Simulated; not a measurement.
# HBr (singlet): correlated methods under varied settings at distance Br1–H2 = 1.581 Å

What do other methods and options give for HBr (singlet) at this geometry, and how long do they take?

The runs use an electronic-structure code, Gaussian basis; the settings change from run to run.

11 further runs of the same task are left out: 9 that didn't finish, 2 set aside as unsound or not needed.

**1. The system**

The geometry derives from a PBE0/def2-TZVP stationary point (not a proven minimum). One bond is set to the value named and the two fragments are kept rigid. No spin-orbit coupling is included. The filled d shell of Br may be among the frozen orbitals whatever the setting's name suggests; the logs give the count.

2 atoms, charge 0, spin multiplicity 1.

Atoms are counted from 1 here; the program's logs count them from 0.

Bond lengths: Br1–H2 1.581 Å.

**2. MP2 on UHF/aug-cc-pVDZ**

File in.yaml:

```yaml
crystal:
  periodic: [false, false, false]
  atoms:
    - {symbol: Br, position_ang: [0.000000, 0.000000, 0.000000]}
    - {symbol: H, position_ang: [0.000000, 0.000000, 1.581000]}
basis:
  gaussian: {orbitals: aug-cc-pVDZ}
magnetization: {spin_polarized: true, initial_magnetization: 0}
correlation: {method: mp2, electrons: outside_noble_gas}
output: {forces: true}
```

Command:

```
$ dft run in.yaml --threads 1 --pin off --events-out ev --progress --plain --max-ram 2393MiB
```

Log:

```text
Functional definition: HF
  name "HF"
  cite "Fock, Z. Phys. 61, 126 (1930) doi:10.1007/BF01340294"
  parent pbe
  exchange = exact_x
  correlation = 0
478 factors; integrals over basis functions are off by at most 9.4e-4 eV
mean field evaluation 1: about -70013.4357 eV, gradient 6.7e0 eV
mean field evaluation 2: about -70013.4356 eV, gradient 6.7e0 eV
mean field evaluation 4: about -70013.8638 eV, gradient 6.5e-1 eV
mean field evaluation 8: about -70013.8702 eV, gradient 4.3e-4 eV
mean field -70013.87022155 eV, -2572.9622735364 hartree, gradient 9.6e-7 eV, S^2 0.000000; 0 other end points of the search recorded, 0 dependent functions left out
14 core orbitals not correlated: weight in the atoms' cores, before any rotation towards them, 1.000 or more for the frozen orbitals, at most 0.000 for the correlated occupied ones
reference -70013.87022155 eV, -2572.9622735364 hartree; 4, 4 occupied and 27, 27 virtual orbitals, 478 factors
second order -3.69456254 eV of doubles, -0.00000000 eV of singles
the calculation of the forces begins
Total energy: -70017.56478409 eV, -2573.0980462054 hartree
Atom 0 at     0.000000     0.000000     0.000000 Å, force    -0.000000     0.000000     2.904055 eV/Å
Atom 1 at     0.000000     0.000000     1.581000 Å, force    -0.000000    -0.000000    -2.904055 eV/Å
Dipole moment:    -0.000000    -0.000000     0.208239 e Å
```

It took 1.4 s on 1 thread of Arm Neoverse V1, shared host.

From the report: ⟨S²⟩ of the determinant 0.000 (pure singlet: 0.00).

**3. BCCD on RHF/cc-pVTZ**

File in.yaml:

```yaml
crystal:
  periodic: [false, false, false]
  atoms:
    - {symbol: Br, position_ang: [0.000000, 0.000000, 0.000000]}
    - {symbol: H, position_ang: [0.000000, 0.000000, 1.581000]}
basis:
  gaussian: {orbitals: cc-pVTZ}
magnetization: {spin_polarized: false}
correlation: {method: bccd, electrons: outside_noble_gas}
scf: {lower_state_search: light}
output: {forces: true}
```

Launched as before.

Log, shortened:

```text
Functional definition: HF
  name "HF"
  cite "Fock, Z. Phys. 61, 126 (1930) doi:10.1007/BF01340294"
  parent pbe
[...]
350 factors; integrals over basis functions are off by at most 1.4e-3 eV
[...]
mean field -70015.88747946 eV, -2573.0364063970 hartree, gradient 1.1e-6 eV, S^2 0.000000; 0 other end points of the search recorded, 0 dependent functions left out
14 core orbitals not correlated: weight in the atoms' cores, before any rotation towards them, 1.000 or more for the frozen orbitals, at most 0.000 for the correlated occupied ones
reference -70015.88747946 eV, -2573.0364063970 hartree; 4, 4 occupied and 39, 39 virtual orbitals, 350 factors
second order -4.75687371 eV of doubles, -0.00000000 eV of singles
cycle   1  -5.15723323 eV  change   -4.0e-1 eV  update   4.3e-2
[...]
cycle   9  -5.29672476 eV  change    1.5e-6 eV  update   1.4e-6
[...]
Total energy: -70021.18420422 eV, -2573.2310574418 hartree
Atom 0 at     0.000000     0.000000     0.000000 Å, force    -0.000000     0.000000     2.847324 eV/Å
Atom 1 at     0.000000     0.000000     1.581000 Å, force    -0.000000    -0.000000    -2.847324 eV/Å
Dipole moment:     0.000000    -0.000000     0.204763 e Å
```

It took 1.6 s on 1 thread of Arm Neoverse V1, shared host.

From the report: correlation -5.2967 eV; largest double amplitude 0.08.

**4. CCSD(T)/x2c-TZVPPall**

File in.yaml:

```yaml
crystal:
  periodic: [false, false, false]
  atoms:
    - {symbol: Br, position_ang: [0.000000, 0.000000, 0.000000]}
    - {symbol: H, position_ang: [0.000000, 0.000000, 1.581000]}
basis:
  gaussian: {orbitals: x2c-TZVPPall}
magnetization: {spin_polarized: false}
hamiltonian: {xc: {name: PBE0}}
correlation: {method: ccsd_t, electrons: valence, diis_vectors: 2}
```

The command is unchanged.

Log, shortened:

```text
Functional definition: PBE0
  name "PBE0"
  cite "Adamo & Barone, J. Chem. Phys. 110, 6158 (1999) doi:10.1063/1.478522"
  cite "Perdew, Burke & Ernzerhof, Phys. Rev. Lett. 77, 3865 (1996) doi:10.1103/PhysRevLett.77.3865"
  parent pbe
[...]
397 factors; integrals over basis functions are off by at most 1.1e-3 eV
[...]
mean field -70928.39756312 eV, -2606.5705334501 hartree, gradient 5.1e-6 eV, S^2 0.000000; 0 other end points of the search recorded, 0 dependent functions left out
9 core orbitals not correlated: weight in the atoms' cores, before any rotation towards them, 1.000 or more for the frozen orbitals, at most 0.000 for the correlated occupied ones
reference -70886.05752613 eV, -2605.0145657899 hartree; 9, 9 occupied and 44, 44 virtual orbitals, 397 factors
second order -8.17514774 eV of doubles, -0.14557766 eV of singles
cycle   1  -8.19103106 eV  change    1.3e-1 eV  update   4.7e-2
[...]
cycle   9  -8.40184161 eV  change    9.2e-6 eV  update   5.5e-6
perturbative correction -0.26862711 eV, -0.0098718642 hartree
Total energy: -70894.72799485 eV, -2605.3331996381 hartree
Relativity: scalar
```

It took 2.2 s on 1 thread of Arm Neoverse V1, shared host.

From the report: correlation -8.6705 eV; T1 0.004; largest double amplitude 0.08. The orbitals are Kohn-Sham ones, so correlation energy and T1 don't compare with those on Hartree-Fock orbitals.

**5. CCSD(T) on RHF/def2-SVP**

File in.yaml:

```yaml
crystal:
  periodic: [false, false, false]
  atoms:
    - {symbol: Br, position_ang: [0.000000, 0.000000, 0.000000]}
    - {symbol: H, position_ang: [0.000000, 0.000000, 1.581000]}
basis:
  gaussian: {orbitals: def2-SVP}
magnetization: {spin_polarized: false}
correlation: {method: ccsd_t, electrons: outside_noble_gas}
output: {forces: true}
```

The command is unchanged.

Log, shortened:

```text
Functional definition: HF
  name "HF"
  cite "Fock, Z. Phys. 61, 126 (1930) doi:10.1007/BF01340294"
  parent pbe
[...]
359 factors; integrals over basis functions are off by at most 1.3e-3 eV
[...]
mean field -70005.99129803 eV, -2572.6727284375 hartree, gradient 1.8e-6 eV, S^2 0.000000; 0 other end points of the search recorded, 0 dependent functions left out
14 core orbitals not correlated: weight in the atoms' cores, before any rotation towards them, 1.000 or more for the frozen orbitals, at most 0.000 for the correlated occupied ones
reference -70005.99129803 eV, -2572.6727284375 hartree; 4, 4 occupied and 19, 19 virtual orbitals, 359 factors
second order -3.58790204 eV of doubles, -0.00000000 eV of singles
cycle   1  -3.93119252 eV  change   -3.4e-1 eV  update   3.9e-2
[...]
cycle   8  -4.04473203 eV  change    2.7e-6 eV  update   2.3e-6
perturbative correction -0.07621971 eV, -0.0028010226 hartree
[...]
Total energy: -70010.11224977 eV, -2572.8241706206 hartree
Atom 0 at     0.000000     0.000000     0.000000 Å, force    -0.000000     0.000000     2.862129 eV/Å
Atom 1 at     0.000000     0.000000     1.581000 Å, force    -0.000000     0.000000    -2.862129 eV/Å
Dipole moment:     0.000000    -0.000000     0.222621 e Å
```

Wall time 0.51 s (1 thread of Arm Neoverse V1, shared host).

From the report: correlation -4.1210 eV; T1 0.006; largest double amplitude 0.10.

**6. CISDT/STO-3G**

File in.yaml:

```yaml
crystal:
  periodic: [false, false, false]
  atoms:
    - {symbol: Br, position_ang: [0.000000, 0.000000, 0.000000]}
    - {symbol: H, position_ang: [0.000000, 0.000000, 1.581000]}
basis:
  gaussian: {orbitals: STO-3G, fitting: {mean_field: def2-universal-jkfit}}
correlation: {active_space: {ras: {orbitals: [9, 0, 1], electrons: 18, max_holes: 3, max_particles: 3}, fixed_orbitals: true}}
output: {forces: true}
```

Launched as before.

Log:

```text
Functional definition: HF
  name "HF"
  cite "Fock, Z. Phys. 61, 126 (1930) doi:10.1007/BF01340294"
  parent pbe
  exchange = exact_x
  correlation = 0
284 factors; integrals over basis functions are off by at most 1.8e-2 eV
mean field evaluation 1: about -69258.0091 eV, gradient 1.1e1 eV
mean field evaluation 2: about -69258.7799 eV, gradient 5.2e-1 eV
mean field evaluation 4: about -69258.7813 eV, gradient 8.5e-6 eV
mean field -69258.78125731 eV, -2545.2132659180 hartree, gradient 8.5e-6 eV, S^2 0.000000; 0 other end points of the search recorded, 0 dependent functions left out
reference -69258.78125731 eV, -2545.2132659180 hartree; 18, 18 occupied and 1, 1 virtual orbitals, 284 factors
state -69259.52287090 eV, -2545.2405197149 hartree
the calculation of the forces begins
Total energy: -69259.52287090 eV, -2545.2405197149 hartree
Atom 0 at     0.000000     0.000000     0.000000 Å, force    -0.000000     0.000000     2.890968 eV/Å
Atom 1 at     0.000000     0.000000     1.581000 Å, force     0.000000    -0.000000    -2.890968 eV/Å
Dipole moment:    -0.000000     0.000000     0.224438 e Å
```

Run time: 0.12 s. Hardware: 1 thread of Arm Neoverse V1, shared host.

From the report: 34 determinants.

**7. CISD/def2-SVP**

File in.yaml:

```yaml
crystal:
  periodic: [false, false, false]
  atoms:
    - {symbol: Br, position_ang: [0.000000, 0.000000, 0.000000]}
    - {symbol: H, position_ang: [0.000000, 0.000000, 1.581000]}
basis:
  gaussian: {orbitals: def2-SVP}
correlation: {active_space: {ras: {orbitals: [9, 0, 19], electrons: 18, max_holes: 2, max_particles: 2}, fixed_orbitals: true}}
```

Same command.

Log:

```text
Functional definition: HF
  name "HF"
  cite "Fock, Z. Phys. 61, 126 (1930) doi:10.1007/BF01340294"
  parent pbe
  exchange = exact_x
  correlation = 0
359 factors; integrals over basis functions are off by at most 1.3e-3 eV
mean field evaluation 1: about -70005.5223 eV, gradient 1.0e1 eV
mean field evaluation 2: about -70005.5239 eV, gradient 1.0e1 eV
mean field evaluation 4: about -70005.9843 eV, gradient 1.1e0 eV
mean field evaluation 8: about -70005.9913 eV, gradient 2.2e-5 eV
mean field -70005.99129803 eV, -2572.6727284375 hartree, gradient 1.8e-6 eV, S^2 0.000000; 0 other end points of the search recorded, 0 dependent functions left out
reference -70005.99129803 eV, -2572.6727284375 hartree; 18, 18 occupied and 19, 19 virtual orbitals, 359 factors
state -70012.41393677 eV, -2572.9087560578 hartree
Total energy: -70012.41393677 eV, -2572.9087560578 hartree
```

Wall time 1.2 s (1 thread of Arm Neoverse V1, shared host).

From the report: 10,730 determinants.

**8. CCSDT(Q)/STO-3G**

File in.yaml:

```yaml
crystal:
  periodic: [false, false, false]
  atoms:
    - {symbol: Br, position_ang: [0.000000, 0.000000, 0.000000]}
    - {symbol: H, position_ang: [0.000000, 0.000000, 1.581000]}
basis:
  gaussian: {orbitals: STO-3G}
magnetization: {spin_polarized: false}
hamiltonian: {xc: {name: PBE}}
correlation: {method: ccsdt_q, electrons: valence}
scf: {lower_state_search: off}
```

Same command.

Log, shortened:

```text
Functional definition: PBE
  name "PBE"
  cite "Perdew, Burke & Ernzerhof, Phys. Rev. Lett. 77, 3865 (1996) doi:10.1103/PhysRevLett.77.3865"
  parent pbe
[...]
204 factors; integrals over basis functions are off by at most 6.8e-8 eV
[...]
mean field -69283.78369765 eV, -2546.1320886534 hartree, gradient 1.6e-6 eV, S^2 0.000000; 0 other end points of the search recorded, 0 dependent functions left out
9 core orbitals not correlated: weight in the atoms' cores, before any rotation towards them, 1.000 or more for the frozen orbitals, at most 0.000 for the correlated occupied ones
reference -69258.72337020 eV, -2545.2111386059 hartree; 9, 9 occupied and 1, 1 virtual orbitals, 204 factors
second order -0.48368151 eV of doubles, -0.01538374 eV of singles
cycle   1  -0.65731219 eV  change   -1.6e-1 eV  update   3.9e-2
[...]
cycle   8  -0.76208485 eV  change   -6.3e-7 eV  update   9.0e-8
perturbative correction 0.00000000 eV, 0.0000000000 hartree
Total energy: -69259.48545504 eV, -2545.2391447075 hartree
Checks for a lower state left out: stability, starts, cluster_reference, orbital_swaps, neighbouring_geometries, increment
```

Wall time 0.24 s (1 thread of Arm Neoverse V1, shared host).

From the report: correlation -0.7621 eV; T1 0.003; largest double amplitude 0.15. The orbitals are Kohn-Sham ones, so correlation energy and T1 don't compare with those on Hartree-Fock orbitals.

**9. BCCD(T) on RHF/def2-SVP**

File in.yaml:

```yaml
crystal:
  periodic: [false, false, false]
  atoms:
    - {symbol: Br, position_ang: [0.000000, 0.000000, 0.000000]}
    - {symbol: H, position_ang: [0.000000, 0.000000, 1.581000]}
basis:
  gaussian: {orbitals: def2-SVP}
magnetization: {spin_polarized: false}
correlation: {method: bccd_t, electrons: all}
accuracy: high
scf: {lower_state_search: off}
```

The command is unchanged.

Log, shortened:

```text
Functional definition: HF
  name "HF"
  cite "Fock, Z. Phys. 61, 126 (1930) doi:10.1007/BF01340294"
  parent pbe
[...]
576 factors; integrals over basis functions are off by at most 4.7e-9 eV
[...]
mean field -70005.99131957 eV, -2572.6727292289 hartree, gradient 9.2e-8 eV, S^2 0.000000; 0 other end points of the search recorded, 0 dependent functions left out
reference -70005.99131957 eV, -2572.6727292289 hartree; 18, 18 occupied and 19, 19 virtual orbitals, 576 factors
second order -7.51313124 eV of doubles, -0.00000000 eV of singles
cycle   1  -7.39949512 eV  change    1.1e-1 eV  update   4.4e-2
[...]
cycle  17  -7.59048771 eV  change  -8.9e-10 eV  update  9.0e-10
perturbative correction -0.17386895 eV, -0.0063895660 hartree
Total energy: -70013.75567622 eV, -2572.9580640731 hartree
Checks for a lower state left out: stability, starts, cluster_reference, orbital_swaps, neighbouring_geometries, increment
```

It took 1.4 s on 1 thread of Arm Neoverse V1, shared host.

From the report: correlation -7.7644 eV; largest double amplitude 0.10.

**10. BCCD on UHF/pcseg-2**

File in.yaml:

```yaml
crystal:
  periodic: [false, false, false]
  atoms:
    - {symbol: Br, position_ang: [0.000000, 0.000000, 0.000000]}
    - {symbol: H, position_ang: [0.000000, 0.000000, 1.581000]}
basis:
  gaussian: {orbitals: pcseg-2}
magnetization: {spin_polarized: true, initial_magnetization: 0}
correlation: {method: bccd, electrons: outside_noble_gas}
```

Same command.

Log, shortened:

```text
Functional definition: HF
  name "HF"
  cite "Fock, Z. Phys. 61, 126 (1930) doi:10.1007/BF01340294"
  parent pbe
[...]
356 factors; integrals over basis functions are off by at most 1.3e-3 eV
[...]
mean field -70015.14164185 eV, -2573.0089973704 hartree, gradient 8.0e-6 eV, S^2 0.000000; 0 other end points of the search recorded, 0 dependent functions left out
14 core orbitals not correlated: weight in the atoms' cores, before any rotation towards them, 1.000 or more for the frozen orbitals, at most 0.000 for the correlated occupied ones
reference -70015.14164185 eV, -2573.0089973704 hartree; 4, 4 occupied and 39, 39 virtual orbitals, 356 factors
second order -4.73004628 eV of doubles, -0.00000000 eV of singles
cycle   1  -5.13046187 eV  change   -4.0e-1 eV  update   4.3e-2
[...]
cycle   8  -5.26895297 eV  change    5.3e-7 eV  update   6.8e-6
Total energy: -70020.41059482 eV, -2573.2026278206 hartree
```

Run time: 1.2 s. Hardware: 1 thread of Arm Neoverse V1, shared host.

From the report: ⟨S²⟩ of the determinant 0.000 (pure singlet: 0.00); correlation -5.2690 eV; largest double amplitude 0.07.

**11. The runs in one table**

Where basis and cores are those of an earlier RCCSDT(Q)/cc-pVTZ run (-70021.3909 eV), and the state is the same kind, the miss against it is given.

```csv
level,correlated,functions,energy (eV),from RCCSDT(Q) (meV),time
MP2 on UHF/aug-cc-pVDZ,outside noble gas,45,-70017.5648,,1.4 s
BCCD on RHF/cc-pVTZ,outside noble gas,57,-70021.1842,206.7,1.6 s
CCSD(T)/x2c-TZVPPall (on PBE0 orbitals),valence,62,-70894.7280,,2.2 s
CCSD(T) on RHF/def2-SVP,outside noble gas,37,-70010.1122,,0.51 s
CISDT/STO-3G,valence,19,-69259.5229,,0.12 s
CISD/def2-SVP,valence,37,-70012.4139,,1.2 s
CCSDT(Q)/STO-3G (on PBE orbitals),valence,19,-69259.4855,,0.24 s
BCCD(T) on RHF/def2-SVP,all,37,-70013.7557,,1.4 s
BCCD on UHF/pcseg-2,outside noble gas,57,-70020.4106,,1.2 s
```

**12. Outcome**

| quantity | value |
| --- | --- |
| runs | 9 |
| quickest | CISDT/STO-3G, 0.12 s |
| slowest | CCSD(T)/x2c-TZVPPall (on PBE0 orbitals), 2.2 s |

Total energies in different bases, with other cores or another treatment of relativity can't be set against each other. CCSD(T)/x2c-TZVPPall (on PBE0 orbitals) took 18 times as long as CISDT/STO-3G; the jobs differ in more than the method.
